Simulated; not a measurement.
# H₂ on a LiMg₃(100) slab cut from the Fm-3m phase: a line through an energy map, part 4 of 4

How does the energy of H₂ on a LiMg₃(100) slab cut from the Fm-3m phase (8 atoms of substrate and one adsorbate in a 1 × 1 cell) vary with height of the H2 axis above the plane of Li7, at distance H9-H10 = 0.919 Å?

DFT LDA, scalar-relativistic, plane waves, PAW. The steps go on from the part before.

**8. Point (0.919 Å, 2.60 Å)**

The input, input.yaml:

```yaml
crystal:
  lattice:
    - [4.8660176781, 0.0, 0.0]
    - [0.0, 4.8660176781, 0.0]
    - [0.0, 0.0, 23.2191483141]
  atoms:
    - { symbol: Mg, position: [0.5, 0.0, 0.1722716073] }
    - { symbol: Mg, position: [0.0, 0.5, 0.1722716073] }
    - { symbol: Li, position: [0.0, 0.0, 0.2463654985] }
    - { symbol: Mg, position: [0.5, 0.5, 0.2463654985] }
    - { symbol: Mg, position: [0.0, 0.5, 0.3211712586] }
    - { symbol: Mg, position: [0.5, 0.0, 0.3211712586] }
    - { symbol: Li, position: [0.5, 0.5, 0.3970493745] }
    - { symbol: Mg, position: [0.0, 0.0, 0.3956393742] }
    - { symbol: H, position: [0.25, 0.6555695991, 0.5090259192] }
    - { symbol: H, position: [0.25, 0.8444304009, 0.5090259192] }
basis:
  ecutwfc: 420
kpoints:
  mp_grid: { grid: [6, 6, 1] }
hamiltonian:
  xc: lda
scf:
  occupations: { method: gaussian, width: 0.1 }
output:
  forces: true
  eigenvalues: true
efield:
  axis: 3
  dipole_correction: true
  ramp_width: 0.04
```

Run with:

```
dft run input.yaml --threads 1 --pin off --max-ram 3072MiB --backend cpu --events-out ev --progress --plain --runs-dir out
```

Standard output (excerpt; [...] marks lines left out):

```text
[...]
SCF converged after 7 iterations
Free energy (F): -11841.559427 eV
[...]
E sigma→0 (E₀):  -11841.546250 eV
Entropy (-TS):   -0.026354 eV (-2.635 meV/atom)
Fermi energy:    -0.605833 eV
Dipole field:    D = 0.012756 V/Å  (p = 0.038756 e·Å, saw-weighted, corrected)
Work function:   Φ+ = 3.1233 eV   Φ− = 3.4194 eV
[...]
  atom   2  Mg     0.00129574     0.00929183     0.06744354
  atom   3  Li     0.00066906     0.00372129    -0.12605577
  atom   4  Mg    -0.00066467     0.00165971    -0.00146119
  atom   5  Mg     0.00510646     0.01948011     0.02039840
  atom   6  Mg    -0.00808587    -0.01249481     0.01920054
  atom   7  Li    -0.00255638     0.00156712    -0.01540676
  atom   8  Mg    -0.00638082     0.03172537    -0.03768846
[...]
--- Band table (eV; the first three rows and the last of 20) ---
[...]
```

Wall time 37 s (1 thread of Arm Neoverse V1, shared host); peak memory 0.66 GiB.

Read from this run: work function 3.12 eV (top face), 3.42 eV (bottom face); dipole along +c 0.039 e·Å per cell.

**9. Grid point (0.919 Å, 3.00 Å)**

input.yaml, as its differences from that of step 8:

```diff
@@ -14,4 +14,4 @@
     - { symbol: Mg, position: [0.0, 0.0, 0.3956393742] }
-    - { symbol: H, position: [0.25, 0.6555695991, 0.5090259192] }
-    - { symbol: H, position: [0.25, 0.8444304009, 0.5090259192] }
+    - { symbol: H, position: [0.25, 0.6555695991, 0.5262530799] }
+    - { symbol: H, position: [0.25, 0.8444304009, 0.5262530799] }
 basis:
```

Run with:

```
dft run input.yaml --threads 1 --pin off --max-ram 3072MiB --backend cpu --events-out ev --progress --plain --runs-dir out
```

Standard output (excerpt; [...] marks lines left out):

```text
[...]
SCF converged after 7 iterations
Free energy (F): -11841.558549 eV
[...]
E sigma→0 (E₀):  -11841.547417 eV
Entropy (-TS):   -0.022265 eV (-2.227 meV/atom)
Fermi energy:    -0.647073 eV
Dipole field:    D = 0.012211 V/Å  (p = 0.037102 e·Å, saw-weighted, corrected)
Work function:   Φ+ = 3.1922 eV   Φ− = 3.4757 eV
[...]
  atom   2  Mg     0.00079826     0.00346641     0.05182780
  atom   3  Li     0.00017988     0.00176642    -0.11451865
  atom   4  Mg    -0.00033953     0.00059945     0.00731378
  atom   5  Mg     0.00271528     0.00881885     0.01230503
  atom   6  Mg    -0.00396634    -0.00491532     0.01156583
  atom   7  Li    -0.00076798     0.00275930    -0.00977208
  atom   8  Mg    -0.00133869     0.01074932    -0.00523872
[...]
--- Band table (eV; the first three rows and the last of 20) ---
[...]
```

It took 38 s on 1 thread of Arm Neoverse V1, shared host; peak memory 0.66 GiB.

From the log: work function 3.19 eV (top face), 3.48 eV (bottom face); dipole along +c 0.037 e·Å per cell.

**10. Point (0.919 Å, 3.60 Å)**

input.yaml, as its differences from that of step 9:

```diff
@@ -14,4 +14,4 @@
     - { symbol: Mg, position: [0.0, 0.0, 0.3956393742] }
-    - { symbol: H, position: [0.25, 0.6555695991, 0.5262530799] }
-    - { symbol: H, position: [0.25, 0.8444304009, 0.5262530799] }
+    - { symbol: H, position: [0.25, 0.6555695991, 0.552093821] }
+    - { symbol: H, position: [0.25, 0.8444304009, 0.552093821] }
 basis:
```

Run with:

```
dft run input.yaml --threads 1 --pin off --max-ram 3072MiB --backend cpu --events-out ev --progress --plain --runs-dir out
```

Standard output:

```text
Warning: RAYON_NUM_THREADS=1 ignored (pool sized by the plan → 1); use --threads N
[... 8 set-up lines as earlier in the session ...]
Crystal: 10 atoms, lattice volume = 549.786 Å³
Basis set: ecut = 420 eV, 10769 PW (Γ)
Bands: 44, of which v1, the nominal top of the filled ones, is band 34 counted from 1 (33 counted from 0)
[... 2 set-up lines as earlier in the session ...]
k-points: 20 of 36 (time reversal used)
[... 11 set-up lines as earlier in the session ...]
SCF iter   1: F=—  HF=-11841.610077 eV  |F-HF|=—  |Δ(HF+E_count)|=         —  Δρ=3.86e-3  dr2=1.46e-1  ethr=1.77e-3  p=-0.058 e·Å  D=-1.91e-2 V/Å  ΔV_dip=0.44 eV  dr2_dipole=1.98e-2  V_vac-E_F(+/−)=3.98/3.54 eV  ⟨swp⟩=12.9  Hψ=5014  notcnv=0  defer=4
efield: sawtooth ramp at fractional position 0.8422 (placed from the atoms, in the widest stretch of the axis that holds none; the zero of the levels goes with the place), width 0.0400; the density the first Hamiltonian is built on has a dipole p = -0.058 e·Å; the dipole correction subtracts the counter field D = -1.91e-2 V/Å, which shifts the + side's vacuum level by +0.44 eV against the − side's; the planar-averaged density in the ramp window peaks in size at 6.2e-5 e/Å³
preconditioner: auto → LDOS  [metal: Δε(μ)=0.077 eV  Ē_g=4.953 eV  σ=0.100 eV  W_gap=0.38  n_scr=78 (ndim 8)  ℏωp=6.3 eV  f_vac=0.557  D(μ)=4.50/eV (n_scr^D=8)  β→1.0]
SCF iter   2: F=—  HF=-11841.557918 eV  |F-HF|=—  |Δ(HF+E_count)|=   5.22e-2  Δρ=1.79e-3  dr2=9.73e-3  ethr=2.15e-4  p=0.011 e·Å  D=3.55e-3 V/Å  ΔV_dip=-0.08 eV  dr2_dipole=2.86e-4  V_vac-E_F(+/−)=3.44/3.52 eV  ⟨swp⟩=2.2  Hψ=1856  notcnv=0  defer=68
SCF iter   3: F=—  HF=-11841.549057 eV  |F-HF|=—  |Δ(HF+E_count)|=   8.86e-3  Δρ=4.02e-4  dr2=8.49e-4  ethr=1.43e-5  p=0.020 e·Å  D=6.62e-3 V/Å  ΔV_dip=-0.15 eV  dr2_dipole=1.08e-5  V_vac-E_F(+/−)=3.36/3.51 eV  ⟨swp⟩=2.0  Hψ=1711  notcnv=0  defer=61
SCF iter   4: F=—  HF=-11841.548784 eV  |F-HF|=—  |Δ(HF+E_count)|=   2.73e-4  Δρ=7.47e-5  dr2=8.46e-5  ethr=1.25e-6  p=0.024 e·Å  D=7.95e-3 V/Å  ΔV_dip=-0.18 eV  dr2_dipole=4.57e-7  V_vac-E_F(+/−)=3.33/3.51 eV  ⟨swp⟩=2.0  Hψ=1421  notcnv=0  defer=61
SCF iter   5: F=—  HF=-11841.548810 eV  |F-HF|=—  |Δ(HF+E_count)|=   2.57e-5  Δρ=1.68e-5  dr2=3.14e-6  ethr=1.24e-7  p=0.025 e·Å  D=8.39e-3 V/Å  ΔV_dip=-0.19 eV  dr2_dipole=1.36e-8  V_vac-E_F(+/−)=3.32/3.51 eV  ⟨swp⟩=2.0  Hψ=974  notcnv=0  defer=61
SCF iter   6: F=-11841.548811 eV  HF=-11841.548811 eV  |F-HF|=2.58e-8  |Δ(HF+E_count)|=   5.22e-7  Δρ=2.82e-6  dr2=9.12e-8  ethr=1.47e-10  p=0.026 e·Å  D=8.47e-3 V/Å  ΔV_dip=-0.20 eV  dr2_dipole=9.05e-10  V_vac-E_F(+/−)=3.31/3.51 eV  ⟨swp⟩=14.9  Hψ=4586  notcnv=0
SCF 1 converged in 6 iterations: F = -11841.548811 eV  dr2 = 9.12e-8
SCF converged after 6 iterations
Free energy (F): -11841.548811 eV
Harris-Foulkes:  -11841.548811 eV  (|F-HF|=2.58e-8)
Internal energy: -11841.530536 eV  (E = F + TS)
E sigma→0 (E₀):  -11841.539674 eV
Entropy (-TS):   -0.018274 eV (-1.827 meV/atom)
Fermi energy:    -0.703724 eV
Dipole field:    D = 0.008448 V/Å  (p = 0.025668 e·Å, saw-weighted, corrected)
Work function:   Φ+ = 3.3148 eV   Φ− = 3.5110 eV
Levels:          The Fermi level and band energies are counted from a zero that moves with the ramp; work functions are not
--- Per-component energies (eV) ---
  E_band       = -2727.642672
  E_kinetic    = 514.184345
  E_local      = -42121.123097  (includes V_loc(G=0)·N_el)
  E_nonlocal   = 517.520378
  E_hartree    = 19411.154332
  E_xc         = -201.773736
  E_vxc        = -262.428954  (∫ρ·V_xc dr)
  E_paw        = -1666.898187  (= ΣΔE_a)
  E_vpaw       = -199.119521  (= ΣTr[D̂ρ^β])
  E_aug_tail   = -0.002127  (compensation charges beyond the density's cutoff)
  E_efield     = 0.000108  (sawtooth field / dipole correction)
  E_vefield    = 1.040833  (∫n·V_field dr)
  E_ewald      = 11704.504572
  E_core_change = 0.902876  (= ΣΔE_core)
  E_smearing   = -0.018274  (= −TS)
  E_closure    = 0.000000  (closes the sum)
  Σ components = -11841.548811   (vs F -11841.548811, Δ=0.00e0)
--- Forces (eV/Å), atoms counted from 1 ---
  atom   1  Mg    -0.00039897    -0.00106685     0.03953408
  atom   2  Mg     0.00028048     0.00110407     0.03905646
  atom   3  Li     0.00004797     0.00053725    -0.10816683
  atom   4  Mg    -0.00018269     0.00022830     0.01251975
  atom   5  Mg     0.00075409     0.00255181     0.00503666
  atom   6  Mg    -0.00090577    -0.00124995     0.00471246
  atom   7  Li    -0.00116737     0.00253193     0.00534119
  atom   8  Mg     0.00247206     0.00006627     0.02386145
  atom   9  H     -0.00643084     3.12960608    -0.00085248
  atom  10  H      0.00552792    -3.13422013    -0.02100617
  max |Σ_I F_I| component: 8.88e-5 eV/Å
--- Band table (eV; the first three rows and the last of 20) ---
  k-point 0: bands = ["-76.4719", "-76.4710", "-76.3757", "-75.9408", "-75.9399", "-75.9065", "-46.9372", "-46.1050", "-43.9260", "-43.9247", "-43.8869", "-43.8866", "-43.8799", "-43.8796", "-43.8290", "-43.7896", "-43.7892", "-43.3743", "-43.3719", "-43.3698", "-43.3696", "-43.3613", "-43.3611", "-43.3356", "-43.3283", "-43.3282", "-7.0959", "-6.7754", "-5.3057", "-3.0699", "-1.3291", "-1.3291", "-0.9628", "-0.5915", "0.1440", "0.1441", "0.3065", "1.0083", "1.2084", "1.5577", "2.2946", "2.3817", "2.4383", "2.6075"]
  k-point 1: bands = ["-76.4718", "-76.4710", "-76.3757", "-75.9407", "-75.9400", "-75.9065", "-46.9372", "-46.1050", "-43.9259", "-43.9247", "-43.8866", "-43.8862", "-43.8803", "-43.8800", "-43.8291", "-43.7896", "-43.7892", "-43.3743", "-43.3724", "-43.3692", "-43.3691", "-43.3617", "-43.3615", "-43.3352", "-43.3286", "-43.3283", "-7.0749", "-6.6130", "-5.1464", "-3.0229", "-2.5047", "-1.1819", "-1.1672", "-0.7801", "0.0642", "0.3056", "0.7962", "1.1217", "1.3879", "1.8254", "2.1118", "2.5296", "2.6480", "2.7437"]
  k-point 2: bands = ["-76.4718", "-76.4710", "-76.3757", "-75.9406", "-75.9401", "-75.9065", "-46.9372", "-46.1050", "-43.9258", "-43.9249", "-43.8857", "-43.8853", "-43.8813", "-43.8808", "-43.8291", "-43.7896", "-43.7892", "-43.3745", "-43.3729", "-43.3682", "-43.3678", "-43.3627", "-43.3624", "-43.3341", "-43.3293", "-43.3283", "-7.0333", "-6.1318", "-4.7373", "-3.9989", "-2.6920", "-2.2425", "-0.6815", "-0.5489", "-0.2387", "0.4273", "0.7821", "1.1592", "1.2856", "1.6159", "1.8479", "2.2204", "2.6144", "2.7223"]
  k-point 19: bands = ["-76.4717", "-76.4711", "-76.3757", "-75.9405", "-75.9401", "-75.9066", "-46.9372", "-46.1050", "-43.9258", "-43.9251", "-43.8886", "-43.8853", "-43.8810", "-43.8781", "-43.8293", "-43.7895", "-43.7892", "-43.3745", "-43.3741", "-43.3728", "-43.3669", "-43.3606", "-43.3596", "-43.3321", "-43.3299", "-43.3299", "-6.9702", "-4.0373", "-4.0369", "-3.9159", "-3.4698", "-2.4289", "-2.4261", "-2.0046", "-1.8368", "-0.3295", "-0.3174", "-0.1470", "0.7741", "1.5001", "2.0876", "2.0960", "2.3430", "2.6074"]
```

It took 37 s on 1 thread of Arm Neoverse V1, shared host; peak memory 0.66 GiB.

Read from this run: work function 3.31 eV (top face), 3.51 eV (bottom face); dipole along +c 0.026 e·Å per cell.

**11. What came out**

The summary covers parts 1 to 4.

```
height of the H2 axis above the plane of Li7 (Å)  step  energy (eV)  slope (eV per Å)  work function of the top face (eV)  dipole moment (e·Å)
                                            0.45     3         1.28             −1.83                                3.29                0.044
                                            0.77     –         0.70             −1.62                                3.33                0.033
                                            1.09     4         0.29             −0.94                                3.38                0.024
                                            1.41     5         0.09             −0.40                                3.35                0.021
                                            1.73     6        0.014             −0.11                                3.27                0.020
                                            2.05     7         0.00              0.00                                3.18                0.024
                                            2.60     8       0.0019              0.00                                3.12                0.039
                                            3.00     9       0.0028              0.01                                3.19                0.037
                                            3.60    10        0.013              0.02                                3.31                0.026
```

Energies count from the lowest point of the line. Rows without a step come from runs not printed here or follow by symmetry. Slopes come from the forces (and the stress, where the cell changes), not from differences of energies.

Along the line the energy is lowest at 2.05 Å. The highest point computed, at 0.45 Å, lies 1.28 eV above the lowest. This is one cut through a surface in two coordinates; the map's lowest point lies off it. The runs have no spin polarisation; an open-shell atom or a torn bond's fragment regains its moment more than about 2.3 Å from its partners, so points where that holds lie too high, by up to some tenths of an eV; an intact closed-shell molecule is not affected.
